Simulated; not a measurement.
**Hf: stress in a strained cell**

Aim: deform Hf (equal xx and yy strain of -1 %) and compute stress, forces and field gradients with LAPW, PAW and all-electron datasets made for the crystal.

Program: an electronic-structure code. Level of theory: DFT LDA, scalar-relativistic. These are calculated values, not measurements.

### Step 1. Starting point

It takes space group Fm-3m (No. 225, cubic). The conventional cell has a = 4.440 Å, b = 4.440 Å, c = 4.440 Å, α = 90.00°, β = 90.00°, γ = 90.00°. Hf (site symmetry m-3m) has 12 Hf at 3.14 Å as nearest neighbours.

Coordinates:

```xyz
1
Lattice="0.0000 2.2200 2.2200 2.2200 0.0000 2.2200 2.2200 2.2200 0.0000" Properties=species:S:1:pos:R:3 pbc="T T T"
Hf    0.0000    0.0000    0.0000
```

### Step 2. The deformed structure

Space group Fm-3m before, I4/mmm after.

### Step 3. Full-potential LAPW

input.yaml reads:

```yaml
crystal:
  lattice:
    - [0.0, 2.1978, 2.22]
    - [2.1978, 0.0, 2.22]
    - [2.1978, 2.1978, 0.0]
  atoms:
    - { symbol: Hf, position: [0.0, 0.0, 0.0] }
kpoints:
  mp_grid: { grid: [13, 13, 13] }
  band_path:
    path:
      - [0.0, 0.0, 0.0]
      - [0.0, 0.5, 0.5]
      - [0.25, 0.75, 0.5]
      - [0.0, 0.5, 0.0]
      - [0.0, 0.0, 0.0]
      - [0.5, 0.5, 0.0]
      - [0.3725125, 0.6274875, 0.0]
      - [-0.3725125, 0.3725125, 0.0]
      - [0.0, 0.0, 0.0]
    npoints: 5
scf:
  occupations: { method: fermi_dirac, width: 0.03 }
hamiltonian:
  xc: lda
  pseudopotentials: { kind: all_electron, lapw: { basis_error: 0.001 } }
output:
  forces: true
  stress: true
  eigenvalues: true
```

Command:

```sh
dft run input.yaml --threads 1 --pin off --max-ram 3072MiB --backend cpu --events-out ev --progress --plain --runs-dir out
```

The log of the run (excerpt; [...] marks lines left out):

```text
LAPW: plane waves up to 7.547 Å⁻¹, error target 1.0e-3 eV per atom; small_component_spin mean_spin; Hf in spheres of 1.554 Å, 36 of its electrons in bands, Dirac shells []
[...]
Pseudopotentials: kind: all_electron
Pseudopotential: Hf, LAPW, valence charge 36, Koelling and Harmon's equation, gaussian nucleus
Functional definition: SPW92
[...]
Crystal: 1 atoms, lattice volume = 21.447 Å³
Basis set: ecut = 217.00224390619616 eV, 169 PW (Γ), FFT grids on a1−a2, a2, a3, exchange–correlation at level 2
Bands: 22, of which v1, the nominal top of the filled ones, is band 18 counted from 1 (17 counted from 0)
Symmetry: 16 space group operations
Space group: I4/mmm (ITA 139), of the structure as read, at distance tolerance 2.8e-5 Å
k-points: 196 of 2197
[...]
SCF iter   1: F=—  HF=-410005.952737 eV  |F-HF|=—  |Δ(HF+E_count)|=         —  Δρ=1.80e-2  dr2=4.84e-2  ethr=1.33e-4  ⟨swp⟩=2.9  Hψ=27582  notcnv=0
[...]
SCF iter   8: F=-410005.846412 eV  HF=-410005.846412 eV  |F-HF|=9.66e-9  |Δ(HF+E_count)|=   1.06e-7  Δρ=1.05e-5  dr2=2.28e-8  ethr=2.42e-9  ⟨swp⟩=2.0  Hψ=12968  notcnv=0
[...]
NSCF: frozen V_eff on 41 k-points
SCF converged after 8 iterations
Free energy (F): -410005.846412 eV
[...]
E sigma→0 (E₀):  -410005.844082 eV
Entropy (-TS):   -0.004660 eV (-4.660 meV/atom)
Fermi energy:    20.653894 eV
[...]
--- Forces (eV/Å), atoms counted from 1 ---
  atom   1  Hf     0.00000000     0.00000000     0.00000000
[...]
--- Stress (GPa, compression-positive) ---
       -3.325552       0.000000       0.000000
        0.000000      -3.325552       0.000000
        0.000000       0.000000      -3.645029
  P = ⅓ Tr σ = -3.4320 GPa (-34.320 kbar)
--- Band table (eV; the first three rows and the last of 196) ---
  k-point 0: bands = ["-180.0099", "-180.0085", "-179.9978", "-179.9962", "-179.9962", "-40.9577", "-9.1858", "-9.1856", "-9.1856", "9.0336", "9.0587", "9.0595", "9.0595", "9.1413", "9.1419", "9.1419", "13.3431", "21.9135", "22.0353", "22.0353", "24.8033", "24.9822"]
[...]
```

It took 23 s on 1 thread of Arm Neoverse V1, shared host; peak memory 0.4 GiB.

Read from it: pressure -3.43 GPa; no gap.

### Step 4. Frozen-core PAW

input.yaml reads:

```yaml
crystal:
  lattice:
    - [0.0, 2.1978, 2.22]
    - [2.1978, 0.0, 2.22]
    - [2.1978, 2.1978, 0.0]
  atoms:
    - { symbol: Hf, position: [0.0, 0.0, 0.0] }
kpoints:
  mp_grid: { grid: [13, 13, 13] }
scf:
  occupations: { method: fermi_dirac, width: 0.03 }
hamiltonian:
  xc: lda
  pseudopotentials: { kind: paw }
output:
  forces: true
  stress: true
  eigenvalues: true
  efg: { contact_densities: true }
```

Command:

```sh
dft run input.yaml --threads 1 --pin off --max-ram 3072MiB --backend cpu --events-out ev --progress --plain --runs-dir out
```

The log of the run (excerpt; [...] marks lines left out):

```text
Hf: output.efg is read without spin–orbit coupling, which moves field gradients at and beside such atoms by some per cent and up to a factor of two; PAW files take it under magnetization.noncollinear and magnetization.spin_orbit
[...]
Pseudopotentials: kind: paw
Pseudopotential: Hf, paw, valence charge 26, recommended cutoff 420 eV (normal)
Functional definition: SPW92
[...]
Crystal: 1 atoms, lattice volume = 21.447 Å³
Basis set: ecut = 420 eV, 411 PW (Γ)
Bands: 17, of which v1, the nominal top of the filled ones, is band 13 counted from 1 (12 counted from 0)
Symmetry: 16 space group operations
Space group: I4/mmm (ITA 139), of the structure as read, at distance tolerance 2.8e-5 Å
k-points: 196 of 2197
[...]
SCF iter   1: F=—  HF=-15476.786273 eV  |F-HF|=—  |Δ(HF+E_count)|=         —  Δρ=4.04e-3  dr2=1.25e-3  ethr=1.77e-3  ⟨swp⟩=5.5  Hψ=14479  notcnv=0
[...]
SCF converged after 6 iterations
Free energy (F): -15476.786098 eV
[...]
E sigma→0 (E₀):  -15476.783767 eV
Entropy (-TS):   -0.004662 eV (-4.662 meV/atom)
Fermi energy:    20.318689 eV
[...]
--- Forces (eV/Å), atoms counted from 1 ---
  atom   1  Hf    -0.00000000     0.00000000     0.00000000
[...]
--- Stress (GPa, compression-positive) ---
       -3.361740       0.000000       0.000000
        0.000000      -3.361740       0.000000
        0.000000       0.000000      -3.681206
  P = ⅓ Tr σ = -3.4682 GPa (-34.682 kbar)
--- PAW observables at the nuclei: V_zz in 10²¹ V/m², potentials from the cell's mean, atoms counted from 1 ---
  atom   1  Hf V_zz =    -1.104686   η = 0.0000   by run symmetry: allowed
            electrostatic potential = -14184.785965 V   contact ρ = 7500286.929191 e/Å³
--- Band table (eV; the first three rows and the last of 196) ---
  k-point 0: bands = ["-41.2955", "-9.5235", "-9.5234", "-9.5234", "8.6927", "8.7178", "8.7186", "8.7186", "8.8003", "8.8008", "8.8008", "13.0084", "21.5792", "21.7011", "21.7011", "24.4684", "24.6472"]
[...]
```

Run time: 5.2 s. Hardware: 1 thread of Arm Neoverse V1, shared host; peak memory 0.39 GiB.

Read from it: pressure -3.47 GPa; no gap; Vzz Hf -1.10 (η = 0.00) (10²¹ V/m²).

### Step 5. Datasets made for this crystal

input.yaml: that of step 4 with these lines changed.

```diff
@@ -13,3 +13,3 @@
   xc: lda
-  pseudopotentials: { kind: paw }
+  pseudopotentials: { kind: all_electron, datasets: crystal }
 output:
```

Command:

```sh
dft run input.yaml --threads 1 --pin off --max-ram 3072MiB --backend cpu --events-out ev --progress --plain --runs-dir out
```

The log of the run (excerpt; [...] marks lines left out):

```text
[...]
band count auto-derived: 18 (N_el = 26.0; filled up to band 13; 17 by the electrons, moments and atoms)
Hf: output.efg is read without spin–orbit coupling, which moves field gradients at and beside such atoms by some per cent and up to a factor of two; PAW files take it under magnetization.noncollinear and magnetization.spin_orbit
[...]
Pseudopotentials: kind: all_electron
Pseudopotential: Hf, paw, valence charge 26, recommended cutoff 400 eV (normal), Koelling and Harmon's equation, gaussian nucleus
Functional definition: SPW92
[...]
Crystal: 1 atoms, lattice volume = 21.447 Å³
Basis set: ecut = 400 eV, 395 PW (Γ)
Bands: 18, of which v1, the nominal top of the filled ones, is band 13 counted from 1 (12 counted from 0)
Symmetry: 16 space group operations
Space group: I4/mmm (ITA 139), of the structure as read, at distance tolerance 2.8e-5 Å
k-points: 196 of 2197
[...]
Fermi energy:    20.653835 eV
[...]
  The terms above E_closure are by the made datasets' own strengths, without shells solved beside the bands.
--- Forces (eV/Å), atoms counted from 1 ---
  atom   1  Hf     0.00000000     0.00000000    -0.00000000
[...]
--- Stress (GPa, compression-positive) ---
       -3.327406       0.000000       0.000000
        0.000000      -3.327406       0.000000
        0.000000       0.000000      -3.647131
  P = ⅓ Tr σ = -3.4340 GPa (-34.340 kbar)
--- PAW observables at the nuclei: V_zz in 10²¹ V/m², potentials from the cell's mean, atoms counted from 1 ---
  atom   1  Hf V_zz =    -1.105903   η = 0.0000   by run symmetry: allowed
            electrostatic potential = -14178.878037 V   contact ρ = 7496635.127016 e/Å³
--- Band table (eV; the first three rows and the last of 196) ---
  k-point 0: bands = ["-40.9576", "-9.1858", "-9.1855", "-9.1855", "9.0333", "9.0589", "9.0599", "9.0599", "9.1413", "9.1419", "9.1419", "13.3431", "21.9134", "22.0352", "22.0352", "24.8035"]
[...]
```

Run time: 17 s. Hardware: 1 thread of Arm Neoverse V1, shared host; peak memory 0.53 GiB.

This run gives: pressure -3.43 GPa; no gap; Vzz Hf -1.11 (η = 0.00) (10²¹ V/m²).

### Step 6. Side by side

Stress (GPa, compression positive):

| method | xx | yy | zz | yz | xz | xy |
| --- | --- | --- | --- | --- | --- | --- |
| LAPW | -3.33 | -3.33 | -3.65 | 0.00 | 0.00 | 0.00 |
| PAW | -3.36 | -3.36 | -3.68 | 0.00 | 0.00 | 0.00 |
| crystal datasets | -3.33 | -3.33 | -3.65 | 0.00 | 0.00 | 0.00 |

| method | pressure (GPa) | Vzz Hf (10²¹ V/m²) | SCF cycles, all passes |
| --- | --- | --- | --- |
| LAPW | -3.43 | – | 8 |
| PAW | -3.47 | -1.10 | 6 |
| crystal datasets | -3.43 | -1.11 | 9 |

### Step 7. What came out

```
                                 quantity                                              value
                                 pressure  LAPW -3.43, PAW -3.47, crystal datasets -3.43 GPa
largest shear or deviatoric stress (LAPW)                                           0.21 GPa
```

**Reading.** The largest part of the stress beyond the pressure is 0.21 GPa in size, in the zz component. No run of the undeformed cell stands beside it, so the pressure holds what the given cell had before the change. PAW: stress within 0.04 GPa of LAPW. Crystal datasets: stress within 0.01 GPa of LAPW. Spin-orbit coupling is left out, though the cell holds Hf; in elements this heavy it can shift bands and gaps by tenths of an eV.
